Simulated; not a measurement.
# Te4Pt3: Cl on a Te site, part 2 of 4

Aim: put Cl on a Te site into a supercell of Te4Pt3 (R-3m host), relax it, and see where its spin, its levels and any extra charge sit.

DFT PBE, scalar-relativistic, plane waves, PAW.

## 4. The neutral defect

File input.yaml:

```yaml
crystal:
  lattice:
    - [0.0, -6.907419, 1.0e-06]
    - [-11.964, 0.0, 0.0]
    - [0.0, 2.302473, -11.796667]
  atoms:
    - { symbol: Cl, position: [0.5469409692, 0.6665303169, 0.6710511237], spin: 0.2 }
    - { symbol: Te, position: [0.0575462328, 0.8307569318, 0.6649635022] }
    - { symbol: Te, position: [0.5608882379, 0.3361483951, 0.6630394197] }
    - { symbol: Te, position: [0.0574235913, 0.5025141882, 0.6649411103] }
    - { symbol: Te, position: [0.5608185283, -0.0028188558, 0.6629914098] }
    - { symbol: Te, position: [0.0633471227, 0.1666466397, 0.6660323185] }
    - { symbol: Te, position: [0.4336108927, 0.6666159356, 0.3429155299] }
    - { symbol: Te, position: [0.9406207304, 0.8361630155, 0.3340319861] }
    - { symbol: Te, position: [0.4478427498, 0.3323034052, 0.3332865484] }
    - { symbol: Te, position: [0.9405518921, 0.4970990965, 0.3340127468] }
    - { symbol: Te, position: [0.4478546321, 0.0008827915, 0.3332852751] }
    - { symbol: Te, position: [0.9562066363, 0.1666047338, 0.3361197804] }
    - { symbol: Te, position: [0.7070106039, 0.6666425844, 0.1158860034] }
    - { symbol: Te, position: [0.2057290896, 0.8342924711, 0.1163876058] }
    - { symbol: Te, position: [0.7035486527, 0.334034109, 0.1152345018] }
    - { symbol: Te, position: [0.2057129293, 0.4989818659, 0.1163755528] }
    - { symbol: Te, position: [0.7035858238, -0.0007702536, 0.1152124972] }
    - { symbol: Te, position: [0.2035926641, 0.1666347134, 0.1168570985] }
    - { symbol: Te, position: [0.2928375641, 0.6666392101, 0.8823408342] }
    - { symbol: Te, position: [0.7946108971, 0.8352559222, 0.8817745966] }
    - { symbol: Te, position: [0.2910230265, 0.3342069491, 0.8828811986] }
    - { symbol: Te, position: [0.7946072836, 0.4980266109, 0.8817940504] }
    - { symbol: Te, position: [0.2910795479, -0.000931856, 0.8828660815] }
    - { symbol: Te, position: [0.7924345032, 0.1666143912, 0.8821446319] }
    - { symbol: Pt, position: [-0.0002929751, 0.6666348016, -0.001432608] }
    - { symbol: Pt, position: [0.5002748771, 0.8325942749, -0.0008047004] }
    - { symbol: Pt, position: [-0.0021110081, 0.3327106174, -0.0006845141] }
    - { symbol: Pt, position: [0.5002704688, 0.5006725923, -0.0007978986] }
    - { symbol: Pt, position: [-0.0020600887, 0.0005441148, -0.000692562] }
    - { symbol: Pt, position: [0.4978486816, 0.1666350962, -0.0013514843] }
    - { symbol: Pt, position: [0.8481835669, 0.6666372917, 0.5613634463], spin: 0.2 }
    - { symbol: Pt, position: [0.3561587328, 0.8318960113, 0.5608894128], spin: 0.2 }
    - { symbol: Pt, position: [0.860396048, 0.3335003491, 0.5626574044] }
    - { symbol: Pt, position: [0.3560608162, 0.5013003806, 0.56085144], spin: 0.2 }
    - { symbol: Pt, position: [0.8604537063, -0.0002298797, 0.5626930387] }
    - { symbol: Pt, position: [0.3627365694, 0.166661782, 0.5626919717] }
    - { symbol: Pt, position: [0.1314188785, 0.6666081001, 0.4411883056] }
    - { symbol: Pt, position: [0.6444780006, 0.8340249164, 0.4381476782] }
    - { symbol: Pt, position: [0.1532352473, 0.3351316182, 0.4413586692] }
    - { symbol: Pt, position: [0.6444154919, 0.4992034735, 0.4381243283] }
    - { symbol: Pt, position: [0.1533524147, -0.0019278502, 0.4414208607] }
    - { symbol: Pt, position: [0.6512229207, 0.1666033318, 0.4381780142] }
magnetization:
  spin_polarized: true
basis:
  ecutwfc: 420
  fft_grid_basis: typed
kpoints:
  mp_grid: { grid: [2, 1, 1] }
hamiltonian:
  xc: pbe
  pseudopotentials: { kind: paw }
scf:
  occupations: { method: gaussian, width: 0.05 }
output:
  forces: true
  stress: false
  eigenvalues: true
  bader: true
  write_density: true
  volumetric_format: npy
  populations: true
```

Command:

```
$ dft run input.yaml --threads 8 --pin off --max-ram 16384MiB --backend cpu --events-out ev --progress --plain --runs-dir out
```

The log of the run:

```text
Warning: RAYON_NUM_THREADS=8 ignored (pool sized by the plan → 8); use --threads N
Engine: dft, x86_64-unknown-linux-gnu
Pseudopotentials: kind: paw
Pseudopotential: Cl, paw, valence charge 7, recommended cutoff 420 eV (normal), Cl.paw
Pseudopotential: Te, paw, valence charge 16, recommended cutoff 420 eV (normal), Te.paw
Pseudopotential: Pt, paw, valence charge 18, recommended cutoff 420 eV (normal), Pt.paw
Functional definition: PBE
  parameter kappa = 0.804
  parameter beta = 0.06672455060314922
  exchange = pbe_x(kappa = kappa, mu = beta*pi^2/3)
  correlation = pbe_c(beta = beta)
Crystal: 42 atoms, lattice volume = 974.881 Å³
Basis set: ecut = 420 eV, 19017 PW (Γ), exchange–correlation on 96×160×162 points (8 copies of the dense FFT grid, shifted against one another)
Bands: 420, of which v1, the nominal top of the filled ones, is band 350 counted from 1 (349 counted from 0)
Symmetry: 1 space group operations
Space group: P1 (ITA 1), of the structure as read, at distance tolerance 9.9e-5 Å
Magnetic group: BNS 1.1 (UNI 1), of the structure as read, at distance tolerance 9.9e-5 Å
k-points: 2
Non-local potential: Cl, projectors of the file, l = 0: 2, l = 1: 2, l = 2: 2
Non-local potential: Te, projectors of the file, l = 0: 2, l = 1: 2, l = 2: 2, l = 3: 2
Non-local potential: Pt, projectors of the file, l = 0: 3, l = 1: 2, l = 2: 2, l = 3: 1
PAW form: soft (Blöchl's): semilocal exchange-correlation on the pseudo side does not see the compensation charge
PAW one-centre angular grid: Cl, 110 points (default); XC on 64 Gauss nodes
PAW one-centre angular grid: Te, 590 points (default); XC on 64 Gauss nodes
PAW one-centre angular grid: Pt, 590 points (default); XC on 64 Gauss nodes
Initial density: superposition of atomic densities (chi_scale 0.1, normalization cell, long waves kept (reshape's long-wave potential 0.48 eV rms))
Starting moments: Σ|m| = 0.8 μB on 4 of 42 sites
Initial wavefunctions: pseudopotential atomic-orbital guess
Functional: x = pbe(κ = 0.804, μ = 0.2195149727645171), c = pbe(β = 0.06672455060314922)
SCF iter   1: F=—  HF=-387054.557430 eV  |F-HF|=—  |Δ(HF+E_count)|=         —  Δρ=2.91e-2 (↑2.91e-2 ↓2.78e-2)  dr2=5.55e1  dr2_m=3.78e-2  M=0.158 μB ∫|m|=0.185 μB  β_m=0.30  ethr=3.10e-3  ⟨swp⟩=6.0  Hψ=6116  notcnv=0  defer=33
Mixer restart at iter 1: flushing history
preconditioner: auto → Kerker (q_TF=auto, 2.581 Å⁻¹)  [metal: Δε(μ)=0.014 eV  Ē_g=8.719 eV  σ=0.050 eV  W_gap=0.16  n_scr=276 (ndim 8)  ℏωp=21.4 eV  f_vac=0.006  D(μ)=26.07/eV (n_scr^D=172)]
spin=Collinear: Kerker preconditioning applied to the charge; magnetization (m = ρ↑ − ρ↓) channel mixes plain (no charge-response kernel on spin).
SCF iter   2: F=—  HF=-387050.884622 eV  |F-HF|=—  |Δ(HF+E_count)|=    3.67e0  Δρ=1.92e-2 (↑1.92e-2 ↓1.81e-2)  dr2=3.29e1  dr2_m=2.03e-2  M=0.122 μB ∫|m|=0.142 μB  β_m=0.54  ethr=3.10e-3  ⟨swp⟩=2.0  Hψ=1954  notcnv=0  defer=246
preconditioner: auto → Resta (q_TF=auto, 2.581 Å⁻¹)  ε∞=7.0  [insulator: Δε(μ)=0.125 eV  Ē_g=8.778 eV  σ=0.050 eV  W_gap=0.52  n_scr=276 (ndim 8)  ℏωp=21.4 eV  f_vac=0.007  D(μ)=29.51/eV (n_scr^D=216)  ε∞_Penn≈7.0]
spin=Collinear: Resta preconditioning applied to the charge; magnetization (m = ρ↑ − ρ↓) channel mixes plain (no charge-response kernel on spin).
SCF iter   3: F=—  HF=-387046.505971 eV  |F-HF|=—  |Δ(HF+E_count)|=    4.38e0  Δρ=5.99e-3 (↑5.80e-3 ↓5.99e-3)  dr2=2.18e0  dr2_m=1.24e-3  M=0.034 μB ∫|m|=0.048 μB  β_m=0.54  ethr=3.10e-3  ⟨swp⟩=2.0  Hψ=2356  notcnv=0  defer=256
SCF iter   4: F=—  HF=-387046.595902 eV  |F-HF|=—  |Δ(HF+E_count)|=   8.99e-2  Δρ=2.91e-3 (↑2.82e-3 ↓2.91e-3)  dr2=4.94e-1  dr2_m=2.83e-4  M=0.012 μB ∫|m|=0.023 μB  β_m=0.67  ethr=3.11e-4  ⟨swp⟩=2.5  Hψ=1964  notcnv=0  defer=252
SCF iter   5: F=—  HF=-387046.808130 eV  |F-HF|=—  |Δ(HF+E_count)|=   2.12e-1  Δρ=1.52e-3 (↑1.50e-3 ↓1.52e-3)  dr2=1.74e-1  dr2_m=1.62e-5  M=0.004 μB ∫|m|=0.009 μB  β_m=0.68  ethr=7.06e-5  ⟨swp⟩=2.0  Hψ=2360  notcnv=0  defer=252
SCF iter   6: F=—  HF=-387046.835185 eV  |F-HF|=—  |Δ(HF+E_count)|=   2.71e-2  Δρ=6.13e-4 (↑6.10e-4 ↓6.13e-4)  dr2=2.60e-2  dr2_m=4.69e-7  M=0.001 μB ∫|m|=0.003 μB  β_m=0.69  ethr=2.48e-5  ⟨swp⟩=2.0  Hψ=2330  notcnv=0  defer=252
SCF iter   7: F=—  HF=-387046.836485 eV  |F-HF|=—  |Δ(HF+E_count)|=   1.30e-3  Δρ=2.42e-4 (↑2.42e-4 ↓2.42e-4)  dr2=3.80e-3  dr2_m=3.45e-8  M=0.000 μB ∫|m|=0.001 μB  β_m=0.71  ethr=3.72e-6  ⟨swp⟩=2.0  Hψ=2830  notcnv=0  defer=252
SCF iter   8: F=—  HF=-387046.837013 eV  |F-HF|=—  |Δ(HF+E_count)|=   5.28e-4  Δρ=1.19e-4 (↑1.18e-4 ↓1.19e-4)  dr2=8.09e-4  dr2_m=9.29e-9  M=0.000 μB ∫|m|=0.000 μB  β_m=0.76  ethr=5.44e-7  ⟨swp⟩=2.0  Hψ=2330  notcnv=0  defer=252
SCF iter   9: F=—  HF=-387046.837549 eV  |F-HF|=—  |Δ(HF+E_count)|=   5.35e-4  Δρ=5.44e-5 (↑5.41e-5 ↓5.44e-5)  dr2=3.26e-4  dr2_m=8.11e-9  M=-0.000 μB ∫|m|=0.000 μB  β_m=0.75  ethr=1.16e-7  ⟨swp⟩=2.0  Hψ=2958  notcnv=0  defer=252
SCF iter  10: F=—  HF=-387046.837608 eV  |F-HF|=—  |Δ(HF+E_count)|=   5.95e-5  Δρ=2.73e-5 (↑2.73e-5 ↓2.73e-5)  dr2=8.93e-5  dr2_m=5.68e-9  M=-0.000 μB ∫|m|=0.000 μB  β_m=0.76  ethr=4.66e-8  ⟨swp⟩=2.0  Hψ=2958  notcnv=0  defer=252
SCF iter  11: F=—  HF=-387046.837622 eV  |F-HF|=—  |Δ(HF+E_count)|=   1.33e-5  Δρ=1.10e-5 (↑1.10e-5 ↓1.10e-5)  dr2=9.71e-6  dr2_m=1.11e-9  M=-0.000 μB ∫|m|=0.000 μB  β_m=0.88  ethr=1.28e-8  ⟨swp⟩=2.0  Hψ=2330  notcnv=0  defer=252
SCF iter  12: F=—  HF=-387046.837626 eV  |F-HF|=—  |Δ(HF+E_count)|=   4.22e-6  Δρ=8.14e-6 (↑8.11e-6 ↓8.14e-6)  dr2=6.32e-6  dr2_m=7.91e-11  M=-0.000 μB ∫|m|=0.000 μB  β_m=0.75  ethr=1.39e-9  ⟨swp⟩=2.0  Hψ=2330  notcnv=0  defer=252
SCF iter  13: F=—  HF=-387046.837626 eV  |F-HF|=—  |Δ(HF+E_count)|=   2.10e-7  Δρ=2.30e-6 (↑2.30e-6 ↓2.28e-6)  dr2=4.16e-7  dr2_m=1.64e-11  M=-0.000 μB ∫|m|=0.000 μB  β_m=0.76  ethr=9.04e-10  ⟨swp⟩=2.0  Hψ=1960  notcnv=0  defer=252
SCF iter  14: F=—  HF=-387046.837626 eV  |F-HF|=—  |Δ(HF+E_count)|=   1.16e-7  Δρ=1.18e-6 (↑1.17e-6 ↓1.18e-6)  dr2=1.68e-7  dr2_m=2.62e-12  M=-0.000 μB ∫|m|=0.000 μB  β_m=0.82  ethr=5.95e-11  ⟨swp⟩=2.0  Hψ=2330  notcnv=0  defer=252
SCF iter  15: F=-387046.837626 eV  HF=-387046.837626 eV  |F-HF|=4.37e-8  |Δ(HF+E_count)|=   3.14e-8  Δρ=7.92e-7 (↑7.89e-7 ↓7.92e-7)  dr2=6.61e-8  dr2_m=4.41e-13  M=-0.000 μB ∫|m|=0.000 μB  ethr=1.43e-11  ⟨swp⟩=12.5  Hψ=8763  notcnv=0
SCF 1 converged in 15 iterations: F = -387046.837626 eV  dr2 = 6.61e-8
WARN: the starting moments were not kept: the SCF closed with an absolute magnetisation of 3.7e-6 μB, where they sum to 0.8 μB in size (4 sites). That is at most 0.1 of that sum. Measured as dr2_m measures the in/out step, that magnetisation stands 1.3e-13 eV from none, at or under the dr2_threshold of 1.0e-7 eV: it is no larger than a step whose dr2_m would equal this threshold. The system may hold no moment; this SCF shows only that its start led to no more than that. To try another start: raise the starting moments (crystal.atoms[].spin, magnetization.per_species, magnetization.initial_magnetization, or on a non-collinear deck that types none of these the spinor_matrix: blocks that start its atoms; where the total moment is fixed, keep their sum and leave initial_magnetization as it is; typed ones take the place of any that the run laid by itself, positive ones on a crystal's lanthanoids without a Hubbard term where scf.initial_density.shell_occupations: [] is typed) or, if the notice of its spin-set hold's release reads "site moments contracting" or "site moments show no strong build", lengthen the hold (scf.mixing.spin_hold: { on: { confirm: 4 } }). Each may lead to a state that holds a moment. A second SCF, from the converged charge density, with the starting moments and any scf.initial_density.shell_occupations laid on it anew, would have followed, and was not run: the deck does not ask for one (magnetization.retry_lost_moments is false, the default). To let it run, set magnetization.retry_lost_moments: true and run the deck again, where that key's refused combinations let it; where memory then withholds it, that run's warning says so.
SCF converged after 15 iterations
Magnetization: -0.0000 μB (349.5000 up, 349.5000 down)
Absolute magnetization: 0.0000 μB (∫|ρ↑−ρ↓|, with the PAW one-centre terms)
Spin contamination: 0.0000 ħ² per cell (⟨S²⟩ above its minimum at these occupations)
Per-site moments (μB) at R_I (Å): [(-1.5031844366355569e-7, 1.0702336717188907), (-8.589306382711231e-8, 1.0762534101402186), (-2.5117209352120205e-8, 1.0671761310560082), (-9.88831686719464e-8, 1.0760633769706827), (-3.19888574665975e-8, 1.067238416279676), (4.030370306460025e-8, 1.0759472993529227), (4.429165745353332e-8, 1.0674806833470998), (-1.8502497232932623e-8, 1.0702603307028353), (-9.673201162193019e-8, 1.0727458212275596), (-2.6110479645726194e-8, 1.0702299099046366), (-1.0631682981105776e-7, 1.0726948381008947), (-5.928464926960937e-8, 1.080238669154928), (7.2256038961871655e-9, 1.1044046675454262), (-6.477678054019539e-9, 1.1085313406742356), (-1.8643601982520665e-8, 1.1023080739935567), (-9.606584992512453e-9, 1.1084972237022928), (-1.8508060056776693e-8, 1.1023049606168989), (-3.682149410265326e-8, 1.106363133577984), (-8.238998042858449e-8, 1.1018385305172471), (-2.1045182122615526e-8, 1.1005753424543483), (4.257221655746523e-9, 1.1025602537556916), (-1.9476515486638852e-8, 1.1005955288963543), (1.5240864356931862e-9, 1.1025967150135894), (3.6211552559863037e-9, 1.1053026634657035), (-3.2638611841040614e-9, 1.1018385305172471), (3.737750570153451e-8, 1.1023049606168989), (1.8525895544963577e-8, 1.1005955288963543), (3.137199366423493e-8, 1.1023080739935567), (2.072999769327002e-8, 1.1005753424543483), (-6.009858294283478e-9, 1.1063164456692902), (-5.570343564784236e-8, 1.0760633769706827), (-9.570258481562353e-8, 1.0705520744471415), (1.1915444690776929e-8, 1.0671761310560082), (-9.751043631561621e-8, 1.0702336717188907), (2.0638239541909964e-8, 1.067238416279676), (-1.6510924471554068e-8, 1.0759472993529227), (2.5875956648520177e-8, 1.0674806833470998), (3.248152502582707e-8, 1.0702603307028353), (1.5920460194611958e-8, 1.0790075257731542), (3.545227097322687e-8, 1.0702299099046366), (2.0423553440545358e-8, 1.0789477035257087), (-3.753656913719063e-8, 1.0768109424092995)]
Free energy (F): -387046.837626 eV
Harris-Foulkes:  -387046.837626 eV  (|F-HF|=4.37e-8)
Internal energy: -387046.823442 eV  (E = F + TS)
E sigma→0 (E₀):  -387046.830534 eV
Entropy (-TS):   -0.014183 eV (-0.338 meV/atom)
Fermi energy:    14.061645 eV
--- Per-component energies (eV) ---
  E_band       = -9559.399452
  E_kinetic    = 15837.432717
  E_local      = -69072.624517  (includes V_loc(G=0)·N_el)
  E_nonlocal   = -3517.640595
  E_hartree    = 34570.338400
  E_xc         = -7698.102016
  E_vxc        = -7996.289732  (∫ρ·V_xc dr)
  E_paw        = -278077.505620  (= ΣΔE_a)
  E_vpaw       = -13950.962130  (= ΣTr[D̂ρ^β])
  E_aug_tail   = -0.000463  (compensation charges beyond the density's cutoff)
  E_ewald      = -79088.721348
  E_smearing   = -0.014183  (= −TS)
  E_closure    = 0.000000  (closes the sum)
  Σ components = -387046.837626   (vs F -387046.837626, Δ=0.00e0)
--- Forces (eV/Å), atoms counted from 1 ---
  atom   1  Cl    -0.00365141    -0.00560031     0.00992717
  atom   2  Te    -0.00491674     0.02286337     0.00292771
  atom   3  Te    -0.00136311    -0.00055344     0.03206470
  atom   4  Te     0.00704545     0.01821130     0.00231975
  atom   5  Te     0.00634373    -0.00341750     0.03127626
  atom   6  Te    -0.00017257     0.01809660    -0.00170790
  atom   7  Te    -0.00123046     0.01857410     0.01623098
  atom   8  Te     0.01379927     0.01391226     0.03121089
  atom   9  Te     0.00183665    -0.00272419     0.02017827
  atom  10  Te    -0.01279059     0.01250514     0.03131723
  atom  11  Te    -0.00405179    -0.00380400     0.02128655
  atom  12  Te     0.00324688     0.01355960    -0.01468080
  atom  13  Te     0.00096740     0.00312779    -0.00192209
  atom  14  Te    -0.01244029    -0.01146167    -0.00955982
  atom  15  Te    -0.01075316     0.00388963    -0.00123967
  atom  16  Te     0.01329781    -0.01049574    -0.01032929
  atom  17  Te     0.01065133     0.00503258    -0.00239567
  atom  18  Te     0.00066803    -0.02073526     0.00465775
  atom  19  Te     0.00067818    -0.04487556     0.01449103
  atom  20  Te    -0.00631372    -0.01217930     0.00463143
  atom  21  Te    -0.00061707     0.00058867    -0.00352069
  atom  22  Te     0.00891883    -0.01186795     0.00432155
  atom  23  Te     0.00114107     0.00229755    -0.00393321
  atom  24  Te    -0.00134466    -0.00750373     0.00038870
  atom  25  Pt    -0.00120237     0.01567287     0.00168164
  atom  26  Pt     0.01026844     0.00247849    -0.01202620
  atom  27  Pt     0.00456902     0.00999930    -0.01139380
  atom  28  Pt    -0.01163813     0.00346968    -0.01178429
  atom  29  Pt    -0.00560120     0.01106060    -0.01126797
  atom  30  Pt    -0.00008566     0.00027693    -0.01566434
  atom  31  Pt     0.00092891     0.04807876    -0.02825373
  atom  32  Pt     0.03717424    -0.02577399    -0.02712721
  atom  33  Pt     0.00421732    -0.00793243    -0.01040428
  atom  34  Pt    -0.03661101    -0.02414971    -0.02661022
  atom  35  Pt    -0.00102954    -0.00753727    -0.00977326
  atom  36  Pt     0.00068919    -0.00758204    -0.02015352
  atom  37  Pt    -0.00192235     0.00421865     0.01669289
  atom  38  Pt    -0.00482993    -0.00274009     0.00177133
  atom  39  Pt     0.00598256    -0.00526957    -0.00149581
  atom  40  Pt     0.00352988    -0.00368448     0.00074548
  atom  41  Pt    -0.01264178    -0.00209400     0.00087249
  atom  42  Pt    -0.00074684    -0.00593345    -0.01370948
  max |Σ_I F_I| component: 4.06e-5 eV/Å
--- Band table (eV) ---
[... 4 lines left out ...]
--- Löwdin populations: 42 sites ---
  site symbol       q [e]    m [muB]
     0     Cl      7.3703    -0.0000
     1     Te     15.9188    -0.0000
     2     Te     15.8623    -0.0000
     3     Te     15.9187    -0.0000
     4     Te     15.8622    -0.0000
     5     Te     15.9123     0.0000
     6     Te     15.9270     0.0000
     7     Te     15.8870    -0.0000
     8     Te     15.9106    -0.0000
     9     Te     15.8868    -0.0000
    10     Te     15.9106    -0.0000
    11     Te     15.9592    -0.0000
    12     Te     15.9794     0.0000
    13     Te     15.9635    -0.0000
    14     Te     15.9582    -0.0000
    15     Te     15.9635    -0.0000
    16     Te     15.9581    -0.0000
    17     Te     15.9867    -0.0000
    18     Te     15.9467    -0.0000
    19     Te     15.9401    -0.0000
    20     Te     15.9591     0.0000
    21     Te     15.9398    -0.0000
    22     Te     15.9590     0.0000
    23     Te     15.9749     0.0000
    24     Pt     17.7801     0.0000
    25     Pt     17.7752     0.0000
    26     Pt     17.7636     0.0000
    27     Pt     17.7752     0.0000
    28     Pt     17.7636     0.0000
    29     Pt     17.7912    -0.0000
    30     Pt     17.8914    -0.0000
    31     Pt     17.8678    -0.0000
    32     Pt     17.8876     0.0000
    33     Pt     17.8676    -0.0000
    34     Pt     17.8877     0.0000
    35     Pt     17.8923    -0.0000
    36     Pt     17.8497     0.0000
    37     Pt     17.8933     0.0000
    38     Pt     17.8547     0.0000
    39     Pt     17.8933     0.0000
    40     Pt     17.8546     0.0000
    41     Pt     17.8939    -0.0000
  spilling = 0.005669 (of n_electrons = 699.000000)
--- Bader charges: 42 sites ---
  site symbol  charge [e]  shift [e]    m [muB]
     0     Cl     -0.4524     0.0008     0.0000
     1     Te      0.3598     0.0014     0.0000
     2     Te      0.4139     0.0015     0.0000
     3     Te      0.3600     0.0014     0.0000
     4     Te      0.4140     0.0015     0.0000
     5     Te      0.3742     0.0012     0.0000
     6     Te      0.3757     0.0014     0.0000
     7     Te      0.3889     0.0012     0.0000
     8     Te      0.3687     0.0013     0.0000
     9     Te      0.3890     0.0012     0.0000
    10     Te      0.3687     0.0013     0.0000
    11     Te      0.3170     0.0012     0.0000
    12     Te      0.2441     0.0005     0.0000
    13     Te      0.2566     0.0003     0.0000
    14     Te      0.2594     0.0005     0.0000
    15     Te      0.2566     0.0003     0.0000
    16     Te      0.2596     0.0005     0.0000
    17     Te      0.2356     0.0004     0.0000
    18     Te      0.2956     0.0005     0.0000
    19     Te      0.2973     0.0004     0.0000
    20     Te      0.2572     0.0004     0.0000
    21     Te      0.2976     0.0004     0.0000
    22     Te      0.2572     0.0004     0.0000
    23     Te      0.2507     0.0004     0.0000
    24     Pt     -0.4787     0.0007     0.0000
    25     Pt     -0.4903     0.0008     0.0000
    26     Pt     -0.4864     0.0010     0.0000
    27     Pt     -0.4902     0.0008     0.0000
    28     Pt     -0.4864     0.0010     0.0000
    29     Pt     -0.4847     0.0007     0.0000
    30     Pt     -0.2124     0.0008     0.0000
    31     Pt     -0.2011     0.0012     0.0000
    32     Pt     -0.3840     0.0014     0.0000
    33     Pt     -0.2010     0.0012     0.0000
    34     Pt     -0.3840     0.0014     0.0000
    35     Pt     -0.3783     0.0013     0.0000
    36     Pt     -0.3362     0.0015     0.0000
    37     Pt     -0.3908     0.0014     0.0000
    38     Pt     -0.3393     0.0013     0.0000
    39     Pt     -0.3907     0.0014     0.0000
    40     Pt     -0.3391     0.0013     0.0000
    41     Pt     -0.3714     0.0012     0.0000
  estimated error of the sums over rays = 6.5e-4 e
```

Wall time 2.1 min (8 threads of Intel Xeon Platinum 8259CL at 2.50GHz (Skylake/Cascade Lake), shared host); peak memory 5.8 GiB.

Density of the defect cell less that of the perfect one in a lattice plane of the grid's cell (edges 6.91 and 12.02 Å, at 0.667 of the third edge), which holds Cl and Te and Pt.

Ten even steps from '0' (-10.38 e/Å³) to '9' (3.46 e/Å³):
```
77777777777777
77777777777777
77778777777777
77777777777777
77777777777777
77777775167777
77777772067777
77777777777777
77777777777777
77877777777777
78767777777777
77667788777777
77777996777777
77777745777777
77777777777777
77777777777777
77777777777777
77777777777777
77777777777777
77777777777777
```
Columns run along the first of these edges and rows up along the second, over one cell in 14 and 20 even steps from the bottom left corner. Atoms in the plane (fractional): Cl at (0.55, 0.67), Te at (0.43, 0.34), Te at (0.71, 0.12), Te at (0.29, 0.88), Pt at (1.00, 1.00), Pt at (0.85, 0.56), Pt at (0.13, 0.44).

(Part 2 of 4 ends here.)
